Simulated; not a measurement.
# CdCl6: one candidate of a structure search, part 2 of 3

The task: take a trial cell of CdCl6 to zero force and stress.

DFT PBE, scalar-relativistic, plane waves, PAW.

### 4 Relaxation on the finer mesh

The end of the coarse run is made exact in the group found at a tolerance of 0.06 Å and reduced to its primitive cell.

The input, input.yaml:

```yaml
crystal:
  lattice:
    - [-3.7851388099, 3.7851388099, 3.7851388099]
    - [3.7851388099, -3.7851388099, 3.7851388099]
    - [3.7851388099, 3.7851388099, -3.7851388099]
  atoms:
    - { symbol: Cd, position: [0.0, 0.0, 0.0] }
    - { symbol: Cl, position: [0.0, 0.3543473349, 0.3543473349] }
    - { symbol: Cl, position: [0.0, 0.6456526651, 0.6456526651] }
    - { symbol: Cl, position: [0.3543473349, 0.0, 0.3543473349] }
    - { symbol: Cl, position: [0.6456526651, 0.0, 0.6456526651] }
    - { symbol: Cl, position: [0.3543473349, 0.3543473349, 0.0] }
    - { symbol: Cl, position: [0.6456526651, 0.6456526651, 0.0] }
basis:
  ecutwfc: 420
kpoints:
  mp_grid: { grid: [8, 8, 8] }
hamiltonian:
  xc: pbe
scf:
  occupations: { method: gaussian, width: 0.1 }
output:
  forces: true
  stress: true
  eigenvalues: true
relax:
  adjacent_minimum: "off"
  f_tol: 0.01
  max_steps: 80
  cell: { stress_tol: 0.05 }
```

Run with:

```sh
$ dft run input.yaml --threads 1 --pin off --max-ram 2048MiB --backend cpu --events-out ev --progress --plain --runs-dir out
```

Standard output:

```text
Warning: RAYON_NUM_THREADS=1 ignored (pool sized by the plan → 1); use --threads N
Engine: dft, aarch64-unknown-linux-gnu
Pseudopotentials: kind: paw
Pseudopotential: Cd, paw, valence charge 20, recommended cutoff 420 eV (normal), Cd.paw
Pseudopotential: Cl, paw, valence charge 7, recommended cutoff 420 eV (normal), Cl.paw
Functional definition: PBE
  parameter kappa = 0.804
  parameter beta = 0.06672455060314922
  exchange = pbe_x(kappa = kappa, mu = beta*pi^2/3)
  correlation = pbe_c(beta = beta)
Crystal: 7 atoms, lattice volume = 216.923 Å³
Basis set: ecut = 420 eV, 4213 PW (Γ), exchange–correlation on 90×90×90 points (8 copies of the dense FFT grid, shifted against one another)
Bands: 38, of which v1, the nominal top of the filled ones, is band 31 counted from 1 (30 counted from 0)
Symmetry: 48 space group operations
Space group: Im-3m (ITA 229), of the structure as read, at distance tolerance 6.0e-5 Å
k-points: 29 of 512
Non-local potential: Cd, projectors of the file, l = 0: 3, l = 1: 2, l = 2: 2, l = 3: 1
Non-local potential: Cl, projectors of the file, l = 0: 2, l = 1: 2, l = 2: 2
PAW form: soft (Blöchl's): semilocal exchange-correlation on the pseudo side does not see the compensation charge
PAW one-centre angular grid: Cd, 590 points (default); XC on 64 Gauss nodes
PAW one-centre angular grid: Cl, 110 points (default); XC on 64 Gauss nodes
Initial density: superposition of atomic densities (neutral atoms: chi_scale 0, normalization atom), corrected by the library's trained network
Initial wavefunctions: pseudopotential atomic-orbital guess
Functional: x = pbe(κ = 0.804, μ = 0.2195149727645171), c = pbe(β = 0.06672455060314922)
SCF iter   1: F=—  HF=-14731.920647 eV  |F-HF|=—  |Δ(HF+E_count)|=         —  Δρ=2.24e-3  dr2=2.79e-2  ethr=1.77e-3  ⟨swp⟩=7.8  Hψ=5008  notcnv=0  defer=15
preconditioner: auto → Resta (q_TF=auto, 2.214 Å⁻¹)  ε∞=3.8  [insulator: Δε(μ)=0.170 eV  Ē_g=11.137 eV  σ=0.100 eV  W_gap=0.74  n_scr=42 (ndim 8)  ℏωp=18.5 eV  f_vac=0.163  D(μ)=0.36/eV (n_scr^D=0)  ε∞_Penn≈3.8]
SCF iter   2: F=—  HF=-14731.913219 eV  |F-HF|=—  |Δ(HF+E_count)|=   7.43e-3  Δρ=1.28e-3  dr2=5.70e-3  ethr=4.51e-5  ⟨swp⟩=2.5  Hψ=2070  notcnv=0  defer=19
SCF iter   3: F=—  HF=-14731.911326 eV  |F-HF|=—  |Δ(HF+E_count)|=   1.89e-3  Δρ=3.22e-4  dr2=3.97e-4  ethr=9.20e-6  ⟨swp⟩=2.8  Hψ=2009  notcnv=0  defer=20
SCF iter   4: F=—  HF=-14731.911229 eV  |F-HF|=—  |Δ(HF+E_count)|=   9.73e-5  Δρ=9.82e-5  dr2=3.26e-5  ethr=6.40e-7  ⟨swp⟩=2.2  Hψ=1782  notcnv=0  defer=19
SCF iter   5: F=—  HF=-14731.911334 eV  |F-HF|=—  |Δ(HF+E_count)|=   1.05e-4  Δρ=3.66e-5  dr2=4.91e-6  ethr=5.25e-8  ⟨swp⟩=2.2  Hψ=1810  notcnv=0  defer=19
SCF iter   6: F=—  HF=-14731.911337 eV  |F-HF|=—  |Δ(HF+E_count)|=   3.12e-6  Δρ=1.04e-5  dr2=2.90e-7  ethr=7.92e-9  ⟨swp⟩=2.0  Hψ=1575  notcnv=0  defer=19
SCF iter   7: F=-14731.911337 eV  HF=-14731.911337 eV  |F-HF|=2.61e-8  |Δ(HF+E_count)|=   4.01e-7  Δρ=1.93e-6  dr2=7.05e-9  ethr=1.61e-10  ⟨swp⟩=10.8  Hψ=4847  notcnv=0
SCF 1 converged in 7 iterations: F = -14731.911337 eV  dr2 = 7.05e-9
relax step   1: F+E_penalty+E_count = -14731.91133720 eV  Δ(F+E_penalty+E_count) = +0.000e0 eV  max|allowed force component| = 5.641e-2 eV/Å  Δτ_max = 0.0000 Å  P = -0.211 GPa  Ω = 216.923 Å³  (7 SCF iters, dr2 threshold 1.00e-7 eV, accepted)
Crystal: 7 atoms, lattice volume = 214.459 Å³
Basis set: ecut = 420 eV, 4189 PW (Γ), exchange–correlation on 90×90×90 points (8 copies of the dense FFT grid, shifted against one another)
Initial density: handed on by an earlier stage of this run
Initial wavefunctions: those handed on with the density
iter 1 solved again at ethr=3.14e-6 eV; its pass at ethr=3.10e-3 eV (dr2=1.95e-3 eV) is discarded
SCF iter   1: F=—  HF=-14731.915185 eV  |F-HF|=—  |Δ(HF+E_count)|=         —  Δρ=8.06e-4  dr2=1.89e-3  ethr=3.14e-6  ⟨swp⟩=1.9  Hψ=5081  notcnv=0
preconditioner: auto → Resta (q_TF=auto, 2.219 Å⁻¹)  ε∞=3.8  [insulator: Δε(μ)=0.132 eV  Ē_g=11.191 eV  σ=0.100 eV  W_gap=0.63  n_scr=42 (ndim 8)  ℏωp=18.6 eV  f_vac=0.157  D(μ)=0.49/eV (n_scr^D=0)  ε∞_Penn≈3.8]
SCF iter   2: F=—  HF=-14731.914673 eV  |F-HF|=—  |Δ(HF+E_count)|=   5.12e-4  Δρ=2.95e-4  dr2=1.27e-4  ethr=3.04e-6  ⟨swp⟩=2.0  Hψ=1518  notcnv=0
SCF iter   3: F=—  HF=-14731.914750 eV  |F-HF|=—  |Δ(HF+E_count)|=   7.66e-5  Δρ=9.92e-5  dr2=1.29e-5  ethr=2.05e-7  ⟨swp⟩=2.0  Hψ=1482  notcnv=0
SCF iter   4: F=—  HF=-14731.914749 eV  |F-HF|=—  |Δ(HF+E_count)|=   7.55e-7  Δρ=2.06e-5  dr2=8.55e-7  ethr=2.08e-8  ⟨swp⟩=2.6  Hψ=1989  notcnv=0
SCF iter   5: F=-14731.914749 eV  HF=-14731.914749 eV  |F-HF|=5.68e-8  |Δ(HF+E_count)|=   8.82e-8  Δρ=6.51e-6  dr2=9.28e-8  ethr=3.21e-10  ⟨swp⟩=7.3  Hψ=4775  notcnv=0
SCF 2 converged in 5 iterations: F = -14731.914749 eV  dr2 = 9.28e-8
relax step   2: F+E_penalty+E_count = -14731.91474926 eV  Δ(F+E_penalty+E_count) = -3.412e-3 eV  max|allowed force component| = 5.410e-2 eV/Å  Δτ_max = 0.0048 Å  P = -0.006 GPa  Ω = 214.459 Å³  energy of the carried Pulay correction = +1.329e-4 eV  (5 SCF iters, dr2 threshold 1.99e-7 eV, accepted)
Crystal: 7 atoms, lattice volume = 213.251 Å³
iter 1 solved again at ethr=8.14e-7 eV; its pass at ethr=3.10e-3 eV (dr2=5.05e-4 eV) is discarded
SCF iter   1: F=—  HF=-14731.915777 eV  |F-HF|=—  |Δ(HF+E_count)|=         —  Δρ=6.36e-4  dr2=5.14e-4  ethr=8.14e-7  ⟨swp⟩=2.0  Hψ=5062  notcnv=0
preconditioner: auto → Resta (q_TF=auto, 2.221 Å⁻¹)  ε∞=3.8  [insulator: Δε(μ)=0.108 eV  Ē_g=11.211 eV  σ=0.100 eV  W_gap=0.54  n_scr=42 (ndim 8)  ℏωp=18.7 eV  f_vac=0.151  D(μ)=0.57/eV (n_scr^D=0)  ε∞_Penn≈3.8]
SCF iter   2: F=—  HF=-14731.915639 eV  |F-HF|=—  |Δ(HF+E_count)|=   1.38e-4  Δρ=2.59e-4  dr2=4.21e-5  ethr=8.14e-7  ⟨swp⟩=2.0  Hψ=1512  notcnv=0
SCF iter   3: F=—  HF=-14731.915757 eV  |F-HF|=—  |Δ(HF+E_count)|=   1.18e-4  Δρ=6.95e-5  dr2=2.99e-6  ethr=6.79e-8  ⟨swp⟩=2.0  Hψ=1467  notcnv=0
SCF iter   4: F=—  HF=-14731.915757 eV  |F-HF|=—  |Δ(HF+E_count)|=   6.00e-8  Δρ=1.40e-5  dr2=2.73e-7  ethr=4.82e-9  ⟨swp⟩=2.7  Hψ=2108  notcnv=0
SCF iter   5: F=-14731.915757 eV  HF=-14731.915757 eV  |F-HF|=1.99e-8  |Δ(HF+E_count)|=   2.83e-8  Δρ=3.03e-6  dr2=2.49e-8  ethr=2.95e-10  ⟨swp⟩=6.1  Hψ=4325  notcnv=0
SCF 3 converged in 5 iterations: F = -14731.915757 eV  dr2 = 2.49e-8
relax step   3: F+E_penalty+E_count = -14731.91575724 eV  Δ(F+E_penalty+E_count) = -1.008e-3 eV  max|allowed force component| = 2.461e-2 eV/Å  Δτ_max = 0.0048 Å  P = +0.055 GPa  Ω = 213.251 Å³  energy of the carried Pulay correction = +1.986e-4 eV  (5 SCF iters, dr2 threshold 1.83e-7 eV, accepted)
Crystal: 7 atoms, lattice volume = 213.466 Å³
iter 1 solved again at ethr=2.32e-7 eV; its pass at ethr=3.10e-3 eV (dr2=1.44e-4 eV) is discarded
SCF iter   1: F=—  HF=-14731.915853 eV  |F-HF|=—  |Δ(HF+E_count)|=         —  Δρ=2.65e-4  dr2=1.16e-4  ethr=2.32e-7  ⟨swp⟩=2.4  Hψ=4614  notcnv=0
preconditioner: auto → Resta (q_TF=auto, 2.220 Å⁻¹)  ε∞=3.8  [insulator: Δε(μ)=0.099 eV  Ē_g=11.203 eV  σ=0.100 eV  W_gap=0.51  n_scr=42 (ndim 8)  ℏωp=18.7 eV  f_vac=0.153  D(μ)=0.61/eV (n_scr^D=0)  ε∞_Penn≈3.8]
SCF iter   2: F=—  HF=-14731.915826 eV  |F-HF|=—  |Δ(HF+E_count)|=   2.64e-5  Δρ=1.34e-4  dr2=2.24e-5  ethr=1.88e-7  ⟨swp⟩=2.0  Hψ=1428  notcnv=0
SCF iter   3: F=—  HF=-14731.915912 eV  |F-HF|=—  |Δ(HF+E_count)|=   8.54e-5  Δρ=2.75e-5  dr2=1.77e-6  ethr=3.61e-8  ⟨swp⟩=2.7  Hψ=2065  notcnv=0
SCF iter   4: F=—  HF=-14731.915911 eV  |F-HF|=—  |Δ(HF+E_count)|=   3.83e-7  Δρ=6.23e-6  dr2=6.74e-8  ethr=2.85e-9  ⟨swp⟩=2.0  Hψ=1659  notcnv=0
SCF iter   5: F=-14731.915911 eV  HF=-14731.915911 eV  |F-HF|=2.50e-9  |Δ(HF+E_count)|=   5.59e-8  Δρ=9.79e-7  dr2=2.62e-9  ethr=6.11e-11  ⟨swp⟩=6.2  Hψ=4333  notcnv=0
SCF 4 converged in 5 iterations: F = -14731.915911 eV  dr2 = 2.62e-9
relax step   4: F+E_penalty+E_count = -14731.91591137 eV  Δ(F+E_penalty+E_count) = -1.541e-4 eV  max|allowed force component| = 2.555e-3 eV/Å  Δτ_max = 0.0021 Å  P = -0.011 GPa  Ω = 213.466 Å³  energy of the carried Pulay correction = +1.869e-4 eV  (5 SCF iters, dr2 threshold 3.79e-8 eV, accepted)
Initial wavefunctions: pseudopotential atomic-orbital guess (no wavefunctions were taken with the density)
iter 1 solved again at ethr=5.97e-7 eV; its pass at ethr=3.10e-3 eV (dr2=3.70e-4 eV) is discarded
SCF iter   1: F=—  HF=-14731.915628 eV  |F-HF|=—  |Δ(HF+E_count)|=         —  Δρ=1.62e-5  dr2=9.92e-8  ethr=5.97e-7  ⟨swp⟩=3.0  Hψ=7783  notcnv=0
eigensolver tolerance schedule: the retry pair's looser diagonalisation over-reported the residual by 3728.35 of it (diagonalisation noise at 2.55 of the residual, at the tolerance the schedule requests for it); recorded, not acted on — ethr = c·dr2/N_el stays at c = 1.0e-1
preconditioner: auto → Resta (q_TF=auto, 2.220 Å⁻¹)  ε∞=3.8  [insulator: Δε(μ)=0.100 eV  Ē_g=11.204 eV  σ=0.100 eV  W_gap=0.51  n_scr=42 (ndim 8)  ℏωp=18.7 eV  f_vac=0.154  D(μ)=0.61/eV (n_scr^D=0)  ε∞_Penn≈3.8]
SCF iter   2: F=—  HF=-14731.915724 eV  |F-HF|=—  |Δ(HF+E_count)|=   9.59e-5  Δρ=7.44e-6  dr2=2.62e-8  ethr=1.60e-10  ⟨swp⟩=2.9  Hψ=2255  notcnv=0
SCF iter   3: F=—  HF=-14731.915724 eV  |F-HF|=—  |Δ(HF+E_count)|=   2.07e-8  Δρ=2.23e-6  dr2=1.91e-9  ethr=4.22e-11  ⟨swp⟩=2.0  Hψ=1594  notcnv=0
SCF iter   4: F=—  HF=-14731.915724 eV  |F-HF|=—  |Δ(HF+E_count)|=   2.32e-9  Δρ=2.30e-7  dr2=7.10e-11  ethr=3.07e-12  ⟨swp⟩=2.0  Hψ=1867  notcnv=0
SCF iter   5: F=-14731.915724 eV  HF=-14731.915724 eV  |F-HF|=0.00e0  |Δ(HF+E_count)|=  8.00e-11  Δρ=5.85e-8  dr2=9.21e-12  ethr=1.00e-12  ⟨swp⟩=6.2  Hψ=4128  notcnv=0
SCF 5 converged in 5 iterations: F = -14731.915724 eV  dr2 = 9.21e-12
relax step   5: F+E_penalty+E_count = -14731.91572433 eV  Δ(F+E_penalty+E_count) = +1.870e-4 eV  max|allowed force component| = 2.572e-3 eV/Å  Δτ_max = 0.0000 Å  P = -0.011 GPa  Ω = 213.466 Å³  stress off target by 1.09e-2 GPa  SCF on the basis re-selected at this cell (its energy is not comparable with the rows above)  (5 SCF iters)
basis re-selected at this cell: Δ(F+E_penalty+E_count) = +1.870e-4 eV, ΔP = +0.000 GPa vs the last step (what re-selecting the basis moved, of the pressure what is left beyond the Pulay correction that the steps carried, after the strain that the cell walked since its last selection, with what the two solves' SCF thresholds leave and, on support functions, any second-order correction that the steps lacked; it is no measure of the basis error at this ecutwfc). This SCF's stress stands 1.09e-2 GPa from its target on what of the cell is left free (relax.cell.stress_tol is 5.00e-2 GPa) and its largest allowed force component is 2.57e-3 eV/Å (relax.f_tol is 1.00e-2 eV/Å): within both
SCF converged after 5 iterations
Free energy (F): -14731.915724 eV
Harris-Foulkes:  -14731.915724 eV  (|F-HF|=0.00e0)
Internal energy: -14731.912693 eV  (E = F + TS)
E sigma→0 (E₀):  -14731.914209 eV
Entropy (-TS):   -0.003031 eV (-0.433 meV/atom)
Fermi energy:    1.251730 eV
--- Per-component energies (eV) ---
  E_band       = -830.173040
  E_kinetic    = 1460.414971
  E_local      = -6776.559518  (includes V_loc(G=0)·N_el)
  E_nonlocal   = 205.591968
  E_hartree    = 2872.449591
  E_xc         = -812.627646
  E_vxc        = -944.386624  (∫ρ·V_xc dr)
  E_paw        = -8037.390828  (= ΣΔE_a)
  E_vpaw       = -520.133489  (= ΣTr[D̂ρ^β])
  E_aug_tail   = 0.000563  (compensation charges beyond the density's cutoff)
  E_ewald      = -3643.791795
  E_smearing   = -0.003031  (= −TS)
  E_closure    = -0.000000  (closes the sum)
  Σ components = -14731.915724   (vs F -14731.915724, Δ=0.00e0)
--- Forces (eV/Å), atoms counted from 1 ---
  atom   1  Cd    -0.00000000    -0.00000000    -0.00000000
  atom   2  Cl     0.00257206     0.00000000    -0.00000000
  atom   3  Cl    -0.00257206    -0.00000000    -0.00000000
  atom   4  Cl    -0.00000000     0.00257206    -0.00000000
  atom   5  Cl     0.00000000    -0.00257206     0.00000000
  atom   6  Cl     0.00000000    -0.00000000     0.00257206
  atom   7  Cl     0.00000000     0.00000000    -0.00257206
  max |Σ_I F_I| component: 1.30e-17 eV/Å
--- Stress (GPa, compression-positive) ---
       -0.010861       0.000000       0.000000
       -0.000000      -0.010861      -0.000000
        0.000000       0.000000      -0.010861
  P = ⅓ Tr σ = -0.0109 GPa (-0.109 kbar)
--- Band table (eV; the first three rows and the last of 29) ---
  k-point 0: bands = ["-100.6356", "-61.7004", "-61.7004", "-61.7004", "-14.4721", "-14.2025", "-14.2025", "-11.9072", "-11.9072", "-11.9072", "-6.9521", "-6.9521", "-6.5009", "-6.5009", "-6.5009", "-5.1519", "-2.7895", "-2.7895", "-1.6917", "-1.6917", "-1.6917", "-1.0591", "-1.0591", "-1.0591", "-0.1180", "-0.1180", "-0.1180", "0.7576", "0.7576", "0.7576", "1.3405", "1.3405", "1.3405", "3.8955", "7.1700", "9.3051", "9.3051", "9.3051"]
  k-point 1: bands = ["-100.6356", "-61.7004", "-61.7004", "-61.7004", "-14.4568", "-14.2080", "-14.2051", "-11.9363", "-11.9076", "-11.9070", "-6.9350", "-6.8975", "-6.5014", "-6.5013", "-6.5007", "-5.0617", "-2.9879", "-2.8631", "-1.7096", "-1.6902", "-1.6527", "-1.0895", "-1.0361", "-1.0270", "-0.1115", "-0.0755", "-0.0688", "0.6810", "0.6863", "0.7349", "1.0712", "1.3811", "1.5616", "4.2775", "7.3134", "9.2077", "9.2257", "9.3738"]
  k-point 2: bands = ["-100.6356", "-61.7004", "-61.7004", "-61.7004", "-14.4152", "-14.2251", "-14.2114", "-12.0060", "-11.9085", "-11.9064", "-6.8977", "-6.7525", "-6.5027", "-6.5022", "-6.5000", "-4.7994", "-3.4173", "-3.0863", "-1.7501", "-1.6734", "-1.5460", "-1.1755", "-1.0013", "-0.9749", "-0.1008", "0.0210", "0.0604", "0.5373", "0.5388", "0.5940", "0.6670", "1.4539", "2.0492", "5.0966", "7.7101", "8.9504", "8.9992", "9.5035"]
  k-point 28: bands = ["-100.6356", "-61.7004", "-61.7004", "-61.7004", "-14.3024", "-14.2870", "-14.2870", "-11.9129", "-11.9129", "-11.9129", "-6.9550", "-6.9550", "-6.4987", "-6.4987", "-6.4987", "-5.1255", "-2.7908", "-2.7908", "-1.9050", "-1.9050", "-1.9050", "-0.8327", "-0.8327", "-0.8327", "0.0595", "0.0595", "0.0595", "0.6664", "0.6664", "0.6664", "1.2883", "1.2883", "1.2883", "3.8944", "8.9608", "8.9608", "8.9788", "8.9788"]
--- Relaxed structure (4 steps of the walk, 4 accepted, 1 SCFs on fresh bases) ---
  F+E_penalty+E_count = -14731.91572433 eV   max|allowed force component| = 2.572e-3 eV/Å   (the final SCF, on the basis selected at the relaxed cell)
  cell:  # Å, volume = 213.4661 Å³
    - [-3.764924589263152, 3.764924589263152, 3.764924589263152]
    - [3.764924589263152, -3.764924589263152, 3.764924589263152]
    - [3.764924589263152, 3.764924589263152, -3.764924589263152]
  atoms:
    - { symbol: Cd, position: [-1.6367803921556174e-20, 3.273560784311223e-20, 4.910341176466797e-20] }
    - { symbol: Cl, position: [-1.6367803921555828e-20, 0.3528128320467547, 0.3528128320467547] }
    - { symbol: Cl, position: [-1.6367803921555816e-20, 0.6471871679532452, 0.6471871679532452] }
    - { symbol: Cl, position: [0.3528128320467547, 3.273560784311164e-20, 0.3528128320467547] }
    - { symbol: Cl, position: [0.6471871679532452, 3.2735607843111675e-20, 0.6471871679532452] }
    - { symbol: Cl, position: [0.3528128320467547, 0.3528128320467547, 4.910341176466758e-20] }
    - { symbol: Cl, position: [0.6471871679532452, 0.6471871679532452, 4.910341176466753e-20] }
```

Wall time 45 s (1 thread of Arm Neoverse V2, shared host); peak memory 0.52 GiB.

Relaxation path:

| step | E - E(step 1) (eV/cell) | largest force component (eV/Å) | pressure (GPa) | volume (Å³) |
| --- | --- | --- | --- | --- |
| 1 | 0.0000 | 0.0564 | -0.21 | 216.92 |
| 2 | -0.0034 | 0.0541 | -0.01 | 214.46 |
| 3 | -0.0044 | 0.0246 | 0.06 | 213.25 |
| 4 | -0.0046 | 0.0026 | -0.01 | 213.47 |
| 5 | -0.0044 | 0.0026 | -0.01 | 213.47 |

Step 1 is the start. Step 5 repeats the geometry before it on a plane-wave basis chosen anew for that cell, so its energy need not be comparable with the rows above.

Lengths and angles in the start's conventional setting:

|  | before | after | change |
| --- | --- | --- | --- |
| a (Å) | 7.570 | 7.530 | -0.5 % |
| b (Å) | 7.570 | 7.530 | -0.5 % |
| c (Å) | 7.570 | 7.530 | -0.5 % |
| volume (Å³/atom) | 30.99 | 30.50 | -1.6 % |
| shortest distance (Å) | 2.205 | 2.217 | +0.5 % |
| space group (0.01 Å) | Im-3m | Im-3m | same |

Forces and stress were held to the start's 48 operations: a distortion of lower symmetry was not tested.

[end of part 2 of 3]
